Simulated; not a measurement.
**ZrH3 (doublet): wB97M-V, B2PLYP, RPA-PBE over vertical spin and charge gaps and displaced geometries, def2-SVP**

How well do these functionals follow the top wave-function level for ZrH3 (doublet) over vertical spin and charge gaps and displaced geometries?

Computed with an electronic-structure code, Gaussian basis. Level: def2-SVP, all electrons in the functionals, frozen cores in the correlation of double hybrids and RPA.

Plan: wB97M-V, B2PLYP, RPA-PBE, at charge 0, doublet; charge 0, quartet; charge 1, singlet; charge 1, triplet; displaced geometry v1; displaced geometry v2.

29 further runs of the same task are left out: 13 for a known fault of the program, 8 that didn't finish, 8 set aside as unsound or not needed.

## 1. The system

The geometry is a PBE0/def2-TZVP stationary point (not a proven minimum). No spin-orbit coupling is included. Elements past krypton take def2 core potentials.

4 atoms, charge 0, spin multiplicity 2.

Atoms are counted from 1 here; the program's logs count them from 0.

Bond lengths: Zr1–H2 1.860 Å, Zr1–H3 1.860 Å, Zr1–H4 1.860 Å. Angles: H2–Zr1–H3 120.0°, H2–Zr1–H4 120.0°, H3–Zr1–H4 120.0°.

Geometry (Å):

```xyz
4

Zr    0.0000    0.0000    0.0000
H     1.8599    0.0180    0.0077
H    -0.9455    1.6017   -0.0049
H    -0.9143   -1.6197   -0.0028
```

No dispersion term is added; wB97M-V holds VV10 nonlocal correlation.

The geometry shown and the zero of energy belong to the point charge 0, doublet. The yardstick, UCCSD(T), and other wave-function levels (R restricted, U unrestricted, valence and pair active spaces) come from earlier runs.

## 2. wB97M-V, charge 0, doublet

The input, in.yaml:

```yaml
crystal:
  periodic: [false, false, false]
  atoms:
    - {symbol: Zr, position_ang: [0.000000, 0.000000, 0.000000]}
    - {symbol: H, position_ang: [1.859864, 0.018007, 0.007700]}
    - {symbol: H, position_ang: [-0.945522, 1.601699, -0.004900]}
    - {symbol: H, position_ang: [-0.914341, -1.619706, -0.002800]}
basis:
  gaussian: {orbitals: def2-SVP}
magnetization: {spin_polarized: true, initial_magnetization: 1}
hamiltonian: {xc: {name: wB97M-V}}
output: {orbitals: {seedname: orbitals}}
```

The run is started by

```
> dft run in.yaml --threads 1 --pin off --events-out ev --progress --plain --max-ram 2393MiB
```

Output (excerpt; [...] marks lines left out):

```text
Functional definition: wB97M-V
  name "wB97M-V"
  cite "Mardirossian & Head-Gordon, J. Chem. Phys. 144, 214110 (2016) doi:10.1063/1.4952647"
  cite "Becke, J. Chem. Phys. 107, 8554 (1997) doi:10.1063/1.475007"
  cite "Vydrov & Van Voorhis, J. Chem. Phys. 133, 244103 (2010) doi:10.1063/1.3521275"
  # Of w^i u^j: cxij and so on, Table III.
[...]
  gx(w, u) = 1 - cx + cx01*u + cx10*w
  gss(w, u) = css00 + css04*u^4 + css10*w + css20*w^2 + css43*w^4*u^3
  gos(w, u) = cos00 + cos10*w + (cos20 + cos21*u)*w^2 + (cos60 + cos61*u)*w^6
[...]
      + integral(e_c_pw_mod_opposite_spin*gos(b97_w_opposite, b97_u_opposite)) + vv10(b, c)
481 factors; their error is unknown
148 factors; integrals over basis functions are off by at most 5.2e-5 eV
[...]
mean field -1322.87734296 eV, -48.6148456753 hartree, gradient 1.2e-5 eV, S^2 0.751170; 2 other end points of the search recorded, 0 dependent functions left out
reference -1322.87741059 eV, -48.6148481606 hartree; 8, 7 occupied and 38, 39 virtual orbitals, 481 factors
Total energy: -1322.87741059 eV, -48.6148481606 hartree
```

Run time: 21 s. Hardware: 1 thread of Arm Neoverse V1, shared host; peak memory 0.28 GiB.

From the report: ⟨S²⟩ of the determinant 0.751 (pure doublet: 0.75).

## 3. wB97M-V, charge 0, quartet

Edit in.yaml of step 2 so:

```diff
@@ -9,3 +9,3 @@
   gaussian: {orbitals: def2-SVP}
-magnetization: {spin_polarized: true, initial_magnetization: 1}
+magnetization: {spin_polarized: true, initial_magnetization: 3}
 hamiltonian: {xc: {name: wB97M-V}}
```

The command is unchanged.

Output (excerpt; [...] marks lines left out):

```text
Functional definition: wB97M-V
  name "wB97M-V"
  cite "Mardirossian & Head-Gordon, J. Chem. Phys. 144, 214110 (2016) doi:10.1063/1.4952647"
  cite "Becke, J. Chem. Phys. 107, 8554 (1997) doi:10.1063/1.475007"
  cite "Vydrov & Van Voorhis, J. Chem. Phys. 133, 244103 (2010) doi:10.1063/1.3521275"
  # Of w^i u^j: cxij and so on, Table III.
[...]
  gx(w, u) = 1 - cx + cx01*u + cx10*w
  gss(w, u) = css00 + css04*u^4 + css10*w + css20*w^2 + css43*w^4*u^3
  gos(w, u) = cos00 + cos10*w + (cos20 + cos21*u)*w^2 + (cos60 + cos61*u)*w^6
[...]
      + integral(e_c_pw_mod_opposite_spin*gos(b97_w_opposite, b97_u_opposite)) + vv10(b, c)
481 factors; their error is unknown
148 factors; integrals over basis functions are off by at most 5.2e-5 eV
[...]
mean field -1319.10766575 eV, -48.4763125931 hartree, gradient 5.6e-6 eV, S^2 3.757103; 3 other end points of the search recorded, 0 dependent functions left out
reference -1319.10773021 eV, -48.4763149618 hartree; 9, 6 occupied and 37, 40 virtual orbitals, 481 factors
Total energy: -1319.10773021 eV, -48.4763149618 hartree
```

Wall time 35 s (1 thread of Arm Neoverse V1, shared host); peak memory 0.28 GiB.

From the report: ⟨S²⟩ of the determinant 3.757 (pure quartet: 3.75).

From charge 0, doublet: +363.7 kJ/mol.

## 4. wB97M-V, charge 1, singlet

Edit in.yaml of step 3 so:

```diff
@@ -9,3 +9,3 @@
   gaussian: {orbitals: def2-SVP}
-magnetization: {spin_polarized: true, initial_magnetization: 3}
+total_charge: 1
 hamiltonian: {xc: {name: wB97M-V}}
```

The command is unchanged.

Output (excerpt; [...] marks lines left out):

```text
Functional definition: wB97M-V
  name "wB97M-V"
  cite "Mardirossian & Head-Gordon, J. Chem. Phys. 144, 214110 (2016) doi:10.1063/1.4952647"
  cite "Becke, J. Chem. Phys. 107, 8554 (1997) doi:10.1063/1.475007"
  cite "Vydrov & Van Voorhis, J. Chem. Phys. 133, 244103 (2010) doi:10.1063/1.3521275"
  # Of w^i u^j: cxij and so on, Table III.
[...]
  gx(w, u) = 1 - cx + cx01*u + cx10*w
  gss(w, u) = css00 + css04*u^4 + css10*w + css20*w^2 + css43*w^4*u^3
  gos(w, u) = cos00 + cos10*w + (cos20 + cos21*u)*w^2 + (cos60 + cos61*u)*w^6
[...]
      + integral(e_c_pw_mod_opposite_spin*gos(b97_w_opposite, b97_u_opposite)) + vv10(b, c)
481 factors; their error is unknown
148 factors; integrals over basis functions are off by at most 5.2e-5 eV
[...]
mean field -1315.20331213 eV, -48.3328302439 hartree, gradient 4.7e-5 eV, S^2 0.000000; 0 other end points of the search recorded, 0 dependent functions left out
reference -1315.20339904 eV, -48.3328334379 hartree; 7, 7 occupied and 39, 39 virtual orbitals, 481 factors
Total energy: -1315.20339904 eV, -48.3328334379 hartree
```

Run time: 4.8 s. Hardware: 1 thread of Arm Neoverse V1, shared host.

From charge 0, doublet: +740.4 kJ/mol.

## 5. wB97M-V, charge 1, triplet

Edit in.yaml of step 4 so:

```diff
@@ -10,2 +10,3 @@
 total_charge: 1
+magnetization: {spin_polarized: true, initial_magnetization: 2}
 hamiltonian: {xc: {name: wB97M-V}}
```

Launched as before.

Output (excerpt; [...] marks lines left out):

```text
Functional definition: wB97M-V
  name "wB97M-V"
  cite "Mardirossian & Head-Gordon, J. Chem. Phys. 144, 214110 (2016) doi:10.1063/1.4952647"
  cite "Becke, J. Chem. Phys. 107, 8554 (1997) doi:10.1063/1.475007"
  cite "Vydrov & Van Voorhis, J. Chem. Phys. 133, 244103 (2010) doi:10.1063/1.3521275"
  # Of w^i u^j: cxij and so on, Table III.
[...]
  gx(w, u) = 1 - cx + cx01*u + cx10*w
  gss(w, u) = css00 + css04*u^4 + css10*w + css20*w^2 + css43*w^4*u^3
  gos(w, u) = cos00 + cos10*w + (cos20 + cos21*u)*w^2 + (cos60 + cos61*u)*w^6
[...]
      + integral(e_c_pw_mod_opposite_spin*gos(b97_w_opposite, b97_u_opposite)) + vv10(b, c)
481 factors; their error is unknown
148 factors; integrals over basis functions are off by at most 5.2e-5 eV
[...]
mean field -1312.56908823 eV, -48.2360243011 hartree, gradient 7.4e-6 eV, S^2 2.008787; 7 other end points of the search recorded, 0 dependent functions left out
reference -1312.56916322 eV, -48.2360270569 hartree; 8, 6 occupied and 38, 40 virtual orbitals, 481 factors
Total energy: -1312.56916322 eV, -48.2360270569 hartree
```

Wall time 68 s (1 thread of Arm Neoverse V1, shared host); peak memory 0.28 GiB.

From the report: ⟨S²⟩ of the determinant 2.009 (pure triplet: 2.00).

From charge 0, doublet: +994.6 kJ/mol.

## 6. wB97M-V, displaced geometry v1

The input, in.yaml:

```yaml
crystal:
  periodic: [false, false, false]
  atoms:
    - {symbol: Zr, position_ang: [0.000100, -0.000079, 0.000951]}
    - {symbol: H, position_ang: [1.859131, 0.001786, -0.002503]}
    - {symbol: H, position_ang: [-0.898291, 1.644788, -0.057716]}
    - {symbol: H, position_ang: [-0.969887, -1.639432, -0.025813]}
basis:
  gaussian: {orbitals: def2-SVP}
magnetization: {spin_polarized: true, initial_magnetization: 1}
hamiltonian: {xc: {name: wB97M-V}}
output: {forces: true, orbitals: {seedname: orbitals}}
```

The command is unchanged.

Output (excerpt; [...] marks lines left out):

```text
Functional definition: wB97M-V
  name "wB97M-V"
  cite "Mardirossian & Head-Gordon, J. Chem. Phys. 144, 214110 (2016) doi:10.1063/1.4952647"
  cite "Becke, J. Chem. Phys. 107, 8554 (1997) doi:10.1063/1.475007"
  cite "Vydrov & Van Voorhis, J. Chem. Phys. 133, 244103 (2010) doi:10.1063/1.3521275"
  # Of w^i u^j: cxij and so on, Table III.
[...]
  gx(w, u) = 1 - cx + cx01*u + cx10*w
  gss(w, u) = css00 + css04*u^4 + css10*w + css20*w^2 + css43*w^4*u^3
  gos(w, u) = cos00 + cos10*w + (cos20 + cos21*u)*w^2 + (cos60 + cos61*u)*w^6
[...]
      + integral(e_c_pw_mod_opposite_spin*gos(b97_w_opposite, b97_u_opposite)) + vv10(b, c)
489 factors; integrals over basis functions are off by at most 1.1e-3 eV
148 factors; integrals over basis functions are off by at most 5.1e-5 eV
[...]
mean field -1322.86807100 eV, -48.6145049372 hartree, gradient 2.1e-6 eV, S^2 0.751225; 4 other end points of the search recorded, 0 dependent functions left out
[...]
reference -1322.86813876 eV, -48.6145074271 hartree; 8, 7 occupied and 38, 39 virtual orbitals, 489 factors
Total energy: -1322.86813876 eV, -48.6145074271 hartree
Atom 0 at     0.000100    -0.000079     0.000951 Å, force    -0.266048    -0.171644    -0.002522 eV/Å
Atom 1 at     1.859131     0.001786    -0.002503 Å, force     0.028418    -0.030611    -0.001901 eV/Å
Atom 2 at    -0.898291     1.644788    -0.057716 Å, force     0.038773    -0.126774     0.001825 eV/Å
Atom 3 at    -0.969887    -1.639432    -0.025813 Å, force     0.198857     0.329028     0.002599 eV/Å
Dipole moment:     0.015385     0.008435     0.031844 e Å
```

Run time: 18 s. Hardware: 1 thread of Arm Neoverse V1, shared host; peak memory 0.27 GiB.

From the report: ⟨S²⟩ of the determinant 0.751 (pure doublet: 0.75).

From charge 0, doublet: +0.9 kJ/mol.

## 7. wB97M-V, displaced geometry v2

The input, in.yaml:

```yaml
crystal:
  periodic: [false, false, false]
  atoms:
    - {symbol: Zr, position_ang: [0.002762, 0.001016, -0.000392]}
    - {symbol: H, position_ang: [1.697752, 0.027397, 0.018902]}
    - {symbol: H, position_ang: [-1.031014, 1.578665, -0.001878]}
    - {symbol: H, position_ang: [-0.916724, -1.698010, 0.018436]}
basis:
  gaussian: {orbitals: def2-SVP}
magnetization: {spin_polarized: true, initial_magnetization: 1}
hamiltonian: {xc: {name: wB97M-V}}
output: {orbitals: {seedname: orbitals}}
```

Same command.

Output (excerpt; [...] marks lines left out):

```text
Functional definition: wB97M-V
  name "wB97M-V"
  cite "Mardirossian & Head-Gordon, J. Chem. Phys. 144, 214110 (2016) doi:10.1063/1.4952647"
  cite "Becke, J. Chem. Phys. 107, 8554 (1997) doi:10.1063/1.475007"
  cite "Vydrov & Van Voorhis, J. Chem. Phys. 133, 244103 (2010) doi:10.1063/1.3521275"
  # Of w^i u^j: cxij and so on, Table III.
[...]
  gx(w, u) = 1 - cx + cx01*u + cx10*w
  gss(w, u) = css00 + css04*u^4 + css10*w + css20*w^2 + css43*w^4*u^3
  gos(w, u) = cos00 + cos10*w + (cos20 + cos21*u)*w^2 + (cos60 + cos61*u)*w^6
[...]
      + integral(e_c_pw_mod_opposite_spin*gos(b97_w_opposite, b97_u_opposite)) + vv10(b, c)
481 factors; their error is unknown
148 factors; integrals over basis functions are off by at most 5.0e-5 eV
[...]
mean field -1322.67360780 eV, -48.6073585462 hartree, gradient 1.8e-5 eV, S^2 0.751122; 4 other end points of the search recorded, 0 dependent functions left out
reference -1322.67367492 eV, -48.6073610129 hartree; 8, 7 occupied and 38, 39 virtual orbitals, 481 factors
Total energy: -1322.67367492 eV, -48.6073610129 hartree
```

It took 25 s on 1 thread of Arm Neoverse V1, shared host; peak memory 0.28 GiB.

From the report: ⟨S²⟩ of the determinant 0.751 (pure doublet: 0.75).

From charge 0, doublet: +19.7 kJ/mol.

## 8. B2PLYP, charge 0, doublet

The input, in.yaml:

```yaml
crystal:
  periodic: [false, false, false]
  atoms:
    - {symbol: Zr, position_ang: [0.000000, 0.000000, 0.000000]}
    - {symbol: H, position_ang: [1.859864, 0.018007, 0.007700]}
    - {symbol: H, position_ang: [-0.945522, 1.601699, -0.004900]}
    - {symbol: H, position_ang: [-0.914341, -1.619706, -0.002800]}
basis:
  gaussian: {orbitals: def2-SVP}
magnetization: {spin_polarized: true, initial_magnetization: 1}
hamiltonian: {xc: {name: B2PLYP}}
correlation: {electrons: outside_noble_gas}
```

Same command.

Output (excerpt; [...] marks lines left out):

```text
Functional definition: B2PLYP
  name "B2PLYP"
  cite "Grimme, J. Chem. Phys. 124, 034108 (2006) doi:10.1063/1.2148954"
  cite "Becke, Phys. Rev. A 38, 3098 (1988) doi:10.1103/PhysRevA.38.3098"
  cite "Lee, Yang & Parr, Phys. Rev. B 37, 785 (1988) doi:10.1103/PhysRevB.37.785"
[...]
489 factors; integrals over basis functions are off by at most 1.3e-3 eV
[...]
mean field -1320.23648042 eV, -48.5177957671 hartree, gradient 9.2e-6 eV, S^2 0.753054; 2 other end points of the search recorded, 0 dependent functions left out
4 core orbitals not correlated: weight in the atoms' cores, before any rotation towards them, 0.999 or more for the frozen orbitals, at most 0.001 for the correlated occupied ones
reference -1320.23664140 eV, -48.5178016831 hartree; 4, 3 occupied and 38, 39 virtual orbitals, 489 factors
second order -3.01456235 eV of doubles, -0.00000000 eV of singles
Total energy: -1321.05057324 eV, -48.5477131263 hartree
```

Wall time 2.4 s (1 thread of Arm Neoverse V1, shared host).

From the report: ⟨S²⟩ of the determinant 0.753 (pure doublet: 0.75).

## 9. B2PLYP, charge 0, quartet

Edit in.yaml of step 8 so:

```diff
@@ -9,3 +9,3 @@
   gaussian: {orbitals: def2-SVP}
-magnetization: {spin_polarized: true, initial_magnetization: 1}
+magnetization: {spin_polarized: true, initial_magnetization: 3}
 hamiltonian: {xc: {name: B2PLYP}}
```

The command is unchanged.

Output (excerpt; [...] marks lines left out):

```text
Functional definition: B2PLYP
  name "B2PLYP"
  cite "Grimme, J. Chem. Phys. 124, 034108 (2006) doi:10.1063/1.2148954"
  cite "Becke, Phys. Rev. A 38, 3098 (1988) doi:10.1103/PhysRevA.38.3098"
  cite "Lee, Yang & Parr, Phys. Rev. B 37, 785 (1988) doi:10.1103/PhysRevB.37.785"
[...]
489 factors; integrals over basis functions are off by at most 1.3e-3 eV
[...]
mean field -1316.59611274 eV, -48.3840147223 hartree, gradient 7.1e-7 eV, S^2 3.757992; 6 other end points of the search recorded, 0 dependent functions left out
4 core orbitals not correlated: weight in the atoms' cores, before any rotation towards them, 0.997 or more for the frozen orbitals, at most 0.002 for the correlated occupied ones
reference -1316.59626913 eV, -48.3840204694 hartree; 5, 2 occupied and 37, 40 virtual orbitals, 489 factors
second order -2.73562735 eV of doubles, -0.00000000 eV of singles
Total energy: -1317.33488851 eV, -48.4111642311 hartree
```

Wall time 6.5 s (1 thread of Arm Neoverse V1, shared host).

From the report: ⟨S²⟩ of the determinant 3.758 (pure quartet: 3.75).

From charge 0, doublet: +358.5 kJ/mol.

## 10. B2PLYP, charge 1, singlet

Edit in.yaml of step 9 so:

```diff
@@ -9,3 +9,3 @@
   gaussian: {orbitals: def2-SVP}
-magnetization: {spin_polarized: true, initial_magnetization: 3}
+total_charge: 1
 hamiltonian: {xc: {name: B2PLYP}}
```

Launched as before.

Output (excerpt; [...] marks lines left out):

```text
Functional definition: B2PLYP
  name "B2PLYP"
  cite "Grimme, J. Chem. Phys. 124, 034108 (2006) doi:10.1063/1.2148954"
  cite "Becke, Phys. Rev. A 38, 3098 (1988) doi:10.1103/PhysRevA.38.3098"
  cite "Lee, Yang & Parr, Phys. Rev. B 37, 785 (1988) doi:10.1103/PhysRevB.37.785"
[...]
489 factors; integrals over basis functions are off by at most 1.3e-3 eV
[...]
mean field -1312.54552683 eV, -48.2351584359 hartree, gradient 5.4e-6 eV, S^2 0.000000; 0 other end points of the search recorded, 0 dependent functions left out
4 core orbitals not correlated: weight in the atoms' cores, before any rotation towards them, 0.999 or more for the frozen orbitals, at most 0.000 for the correlated occupied ones
reference -1312.54569828 eV, -48.2351647363 hartree; 3, 3 occupied and 39, 39 virtual orbitals, 489 factors
second order -3.06568177 eV of doubles, -0.00000000 eV of singles
Total energy: -1313.37343236 eV, -48.2655834026 hartree
```

Run time: 1.6 s. Hardware: 1 thread of Arm Neoverse V1, shared host.

From charge 0, doublet: +740.7 kJ/mol.

## 11. B2PLYP, charge 1, triplet

Edit in.yaml of step 10 so:

```diff
@@ -10,2 +10,3 @@
 total_charge: 1
+magnetization: {spin_polarized: true, initial_magnetization: 2}
 hamiltonian: {xc: {name: B2PLYP}}
```

Launched as before.

Output (excerpt; [...] marks lines left out):

```text
Functional definition: B2PLYP
  name "B2PLYP"
  cite "Grimme, J. Chem. Phys. 124, 034108 (2006) doi:10.1063/1.2148954"
  cite "Becke, Phys. Rev. A 38, 3098 (1988) doi:10.1103/PhysRevA.38.3098"
  cite "Lee, Yang & Parr, Phys. Rev. B 37, 785 (1988) doi:10.1103/PhysRevB.37.785"
[...]
489 factors; integrals over basis functions are off by at most 1.3e-3 eV
[...]
mean field -1310.18681414 eV, -48.1484773430 hartree, gradient 3.9e-6 eV, S^2 2.008966; 10 other end points of the search recorded, 0 dependent functions left out
4 core orbitals not correlated: weight in the atoms' cores, before any rotation towards them, 0.997 or more for the frozen orbitals, at most 0.002 for the correlated occupied ones
reference -1310.18697376 eV, -48.1484832089 hartree; 4, 2 occupied and 38, 40 virtual orbitals, 489 factors
second order -2.44627800 eV of doubles, -0.00000000 eV of singles
Total energy: -1310.84746882 eV, -48.1727559546 hartree
```

It took 37 s on 1 thread of Arm Neoverse V1, shared host.

From the report: ⟨S²⟩ of the determinant 2.009 (pure triplet: 2.00).

From charge 0, doublet: +984.4 kJ/mol.

## 12. B2PLYP, displaced geometry v1

The input, in.yaml:

```yaml
crystal:
  periodic: [false, false, false]
  atoms:
    - {symbol: Zr, position_ang: [0.000100, -0.000079, 0.000951]}
    - {symbol: H, position_ang: [1.859131, 0.001786, -0.002503]}
    - {symbol: H, position_ang: [-0.898291, 1.644788, -0.057716]}
    - {symbol: H, position_ang: [-0.969887, -1.639432, -0.025813]}
basis:
  gaussian: {orbitals: def2-SVP}
magnetization: {spin_polarized: true, initial_magnetization: 1}
hamiltonian: {xc: {name: B2PLYP}}
correlation: {electrons: outside_noble_gas}
```

Launched as before.

Output (excerpt; [...] marks lines left out):

```text
Functional definition: B2PLYP
  name "B2PLYP"
  cite "Grimme, J. Chem. Phys. 124, 034108 (2006) doi:10.1063/1.2148954"
  cite "Becke, Phys. Rev. A 38, 3098 (1988) doi:10.1103/PhysRevA.38.3098"
  cite "Lee, Yang & Parr, Phys. Rev. B 37, 785 (1988) doi:10.1103/PhysRevB.37.785"
[...]
489 factors; integrals over basis functions are off by at most 1.1e-3 eV
[...]
mean field -1320.23266280 eV, -48.5176554722 hartree, gradient 5.1e-6 eV, S^2 0.753166; 4 other end points of the search recorded, 0 dependent functions left out
4 core orbitals not correlated: weight in the atoms' cores, before any rotation towards them, 0.999 or more for the frozen orbitals, at most 0.001 for the correlated occupied ones
reference -1320.23282420 eV, -48.5176614035 hartree; 4, 3 occupied and 38, 39 virtual orbitals, 489 factors
second order -3.00704359 eV of doubles, -0.00000000 eV of singles
Total energy: -1321.04472597 eV, -48.5474982432 hartree
```

It took 3.2 s on 1 thread of Arm Neoverse V1, shared host.

From the report: ⟨S²⟩ of the determinant 0.753 (pure doublet: 0.75).

From charge 0, doublet: +0.6 kJ/mol.

## 13. B2PLYP, displaced geometry v2

The input, in.yaml:

```yaml
crystal:
  periodic: [false, false, false]
  atoms:
    - {symbol: Zr, position_ang: [0.002762, 0.001016, -0.000392]}
    - {symbol: H, position_ang: [1.697752, 0.027397, 0.018902]}
    - {symbol: H, position_ang: [-1.031014, 1.578665, -0.001878]}
    - {symbol: H, position_ang: [-0.916724, -1.698010, 0.018436]}
basis:
  gaussian: {orbitals: def2-SVP}
magnetization: {spin_polarized: true, initial_magnetization: 1}
hamiltonian: {xc: {name: B2PLYP}}
correlation: {electrons: outside_noble_gas}
```

Launched as before.

Output (excerpt; [...] marks lines left out):

```text
Functional definition: B2PLYP
  name "B2PLYP"
  cite "Grimme, J. Chem. Phys. 124, 034108 (2006) doi:10.1063/1.2148954"
  cite "Becke, Phys. Rev. A 38, 3098 (1988) doi:10.1103/PhysRevA.38.3098"
  cite "Lee, Yang & Parr, Phys. Rev. B 37, 785 (1988) doi:10.1103/PhysRevB.37.785"
[...]
490 factors; integrals over basis functions are off by at most 1.3e-3 eV
[...]
mean field -1320.01997475 eV, -48.5098393305 hartree, gradient 7.9e-6 eV, S^2 0.752964; 4 other end points of the search recorded, 0 dependent functions left out
4 core orbitals not correlated: weight in the atoms' cores, before any rotation towards them, 0.998 or more for the frozen orbitals, at most 0.001 for the correlated occupied ones
reference -1320.02013456 eV, -48.5098452034 hartree; 4, 3 occupied and 38, 39 virtual orbitals, 490 factors
second order -3.03006960 eV of doubles, -0.00000000 eV of singles
Total energy: -1320.83825335 eV, -48.5399105144 hartree
```

Wall time 3.2 s (1 thread of Arm Neoverse V1, shared host).

From the report: ⟨S²⟩ of the determinant 0.753 (pure doublet: 0.75).

From charge 0, doublet: +20.5 kJ/mol.

[end of part 1 of 2]
